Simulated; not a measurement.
# Molecular dynamics of CsBrF6

Input file:

```yaml
accuracy: low
crystal:
  lattice:
    - [-3.957304, -2.28475, 5.360265]
    - [3.957304, -2.28475, 5.360265]
    - [0.0, 4.569501, 5.360265]
  atoms:
    - { symbol: Cs, position: [0.25, 0.25, 0.25] }
    - { symbol: Br, position: [0.0, 0.0, 0.0] }
    - { symbol: F, position: [0.9866252, 0.0914058, 0.7142269] }
    - { symbol: F, position: [0.7142269, 0.9866252, 0.0914058] }
    - { symbol: F, position: [0.0914058, 0.7142269, 0.9866252] }
    - { symbol: F, position: [0.5133748, 0.4085942, 0.7857731] }
    - { symbol: F, position: [0.7857731, 0.5133748, 0.4085942] }
    - { symbol: F, position: [0.4085942, 0.7857731, 0.5133748] }
    - { symbol: Cs, position: [0.75, 0.75, 0.75] }
    - { symbol: Br, position: [0.5, 0.5, 0.5] }
    - { symbol: F, position: [0.4866252, 0.5914058, 0.2142269] }
    - { symbol: F, position: [0.2142269, 0.4866252, 0.5914058] }
    - { symbol: F, position: [0.5914058, 0.2142269, 0.4866252] }
    - { symbol: F, position: [0.0133748, 0.9085942, 0.2857731] }
    - { symbol: F, position: [0.2857731, 0.0133748, 0.9085942] }
    - { symbol: F, position: [0.9085942, 0.2857731, 0.0133748] }
basis:
  ecutwfc: 420.0
kpoints:
  mp_grid: { grid: [2, 2, 2] }
hamiltonian:
  xc: lda
scf:
  occupations: { method: fermi_dirac, width: 0.05 }
  lower_state_search: "off"
md:
  timestep: 2
  n_steps: 130
  ensemble: nvt_nose_hoover
  temperature: 500.0
  initial_velocities: maxwell_boltzmann
  seed: 977769
  nose_hoover: { tau: 200.0, chain_length: 3 }
```

Command:

```bash
$ dft run input.yaml --threads 1 --pin off --max-ram 3072MiB --backend cpu --events-out ev --progress --plain --runs-dir out
```

It starts from an unrelaxed structure (largest force component 0.48 eV/Å).

Output, in part (step lines):

```
md step     0: t =     0.00 fs  T =   500.0 K  F+E_penalty+E_count = -25913.59505321 eV  E_kin = 0.969450 eV  conserved = -25912.62560322 eV  (9 SCF iters)
md step     1: t =     2.00 fs  T =   509.6 K  F+E_penalty+E_count = -25913.61426644 eV  E_kin = 0.988114 eV  conserved = -25912.62615194 eV  (10 SCF iters)
md step     2: t =     4.00 fs  T =   505.8 K  F+E_penalty+E_count = -25913.60720220 eV  E_kin = 0.980610 eV  conserved = -25912.62658802 eV  (10 SCF iters)
md step     3: t =     6.00 fs  T =   485.8 K  F+E_penalty+E_count = -25913.56863235 eV  E_kin = 0.941899 eV  conserved = -25912.62672435 eV  (10 SCF iters)
md step     4: t =     8.00 fs  T =   449.7 K  F+E_penalty+E_count = -25913.49824201 eV  E_kin = 0.871854 eV  conserved = -25912.62638026 eV  (10 SCF iters)
md step     5: t =    10.00 fs  T =   401.1 K  F+E_penalty+E_count = -25913.40316352 eV  E_kin = 0.777687 eV  conserved = -25912.62548622 eV  (6 SCF iters)
md step     6: t =    12.00 fs  T =   347.9 K  F+E_penalty+E_count = -25913.29869661 eV  E_kin = 0.674549 eV  conserved = -25912.62420198 eV  (5 SCF iters)
md step     7: t =    14.00 fs  T =   300.6 K  F+E_penalty+E_count = -25913.20558728 eV  E_kin = 0.582778 eV  conserved = -25912.62293956 eV  (4 SCF iters)
[... lines left out ...]
md step   129: t =   258.00 fs  T =   351.7 K  F+E_penalty+E_count = -25912.98391618 eV  E_kin = 0.681953 eV  conserved = -25912.62393490 eV  (5 SCF iters)
md step   130: t =   260.00 fs  T =   386.0 K  F+E_penalty+E_count = -25913.04698995 eV  E_kin = 0.748473 eV  conserved = -25912.62437078 eV  (10 SCF iters)
```

The steps, from the saved trajectory:

```
time (fs)  T (K)  potential energy less start (eV)  conserved less start (meV/atom)
      0.0    500                             0.000                             0.00
      8.0    450                             0.097                            -0.05
     16.0    269                             0.451                             0.21
     24.0    336                             0.319                             0.04
     32.0    426                             0.147                            -0.03
     40.0    339                             0.319                             0.06
     48.0    207                             0.578                             0.15
     56.0    184                             0.626                             0.15
     64.0    280                             0.442                             0.09
     72.0    389                             0.236                             0.03
     80.0    395                             0.233                             0.01
     88.0    301                             0.424                             0.12
     96.0    288                             0.456                             0.09
    104.0    317                             0.408                             0.04
    112.0    298                             0.456                             0.10
    120.0    304                             0.454                             0.09
    128.0    297                             0.478                             0.02
    136.0    205                             0.668                             0.14
    144.0    215                             0.656                             0.13
    152.0    317                             0.469                             0.00
    160.0    299                             0.521                             0.07
    168.0    219                             0.690                             0.12
    176.0    177                             0.783                             0.16
    184.0    256                             0.639                             0.14
    192.0    393                             0.391                             0.00
    200.0    374                             0.451                             0.05
    208.0    283                             0.648                             0.17
    216.0    302                             0.625                             0.10
    224.0    340                             0.568                             0.10
    232.0    359                             0.550                             0.12
    240.0    356                             0.572                             0.05
    248.0    276                             0.744                             0.18
    256.0    318                             0.673                             0.14
```

The run went to its last step. The conserved energy stayed within 0.22 meV per atom of its start (net change 0.077 meV per atom), so the integration is sound. The mean temperature of the second half is 41 % below the set value. A run of 0.26 ps of so small a system gives no equilibrium averages. Limits of this set-up: low accuracy level.

Mean squared displacements from the first frame to the last, about the centre of mass: Cs 0.09 Å², Br 0.04 Å², F 0.32 Å².

Last frame:

```xyz
16
Lattice="-3.9573 -2.2847 5.3603 3.9573 -2.2847 5.3603 0.0000 4.5695 5.3603" Properties=species:S:1:pos:R:3
Cs -0.142 -0.235 3.834
Br -0.111 0.076 -0.023
F -4.176 0.994 9.492
F 1.157 -3.643 9.594
F 2.429 3.054 9.719
F -0.536 1.265 9.276
F -1.213 -1.008 8.614
F 1.178 -0.773 9.536
Cs -0.025 0.253 12.145
Br 0.231 -0.087 8.097
F 0.680 -1.508 7.053
F 1.810 0.738 7.675
F -0.810 0.811 6.843
F 3.903 -0.768 6.625
F -1.142 3.733 6.399
F -2.613 -2.976 6.225
```

Time of the run: 10 min on 1 thread of Intel(R) Xeon(R) Platinum 8488C (Sapphire Rapids), on a shared host, peak memory 0.67 GiB.
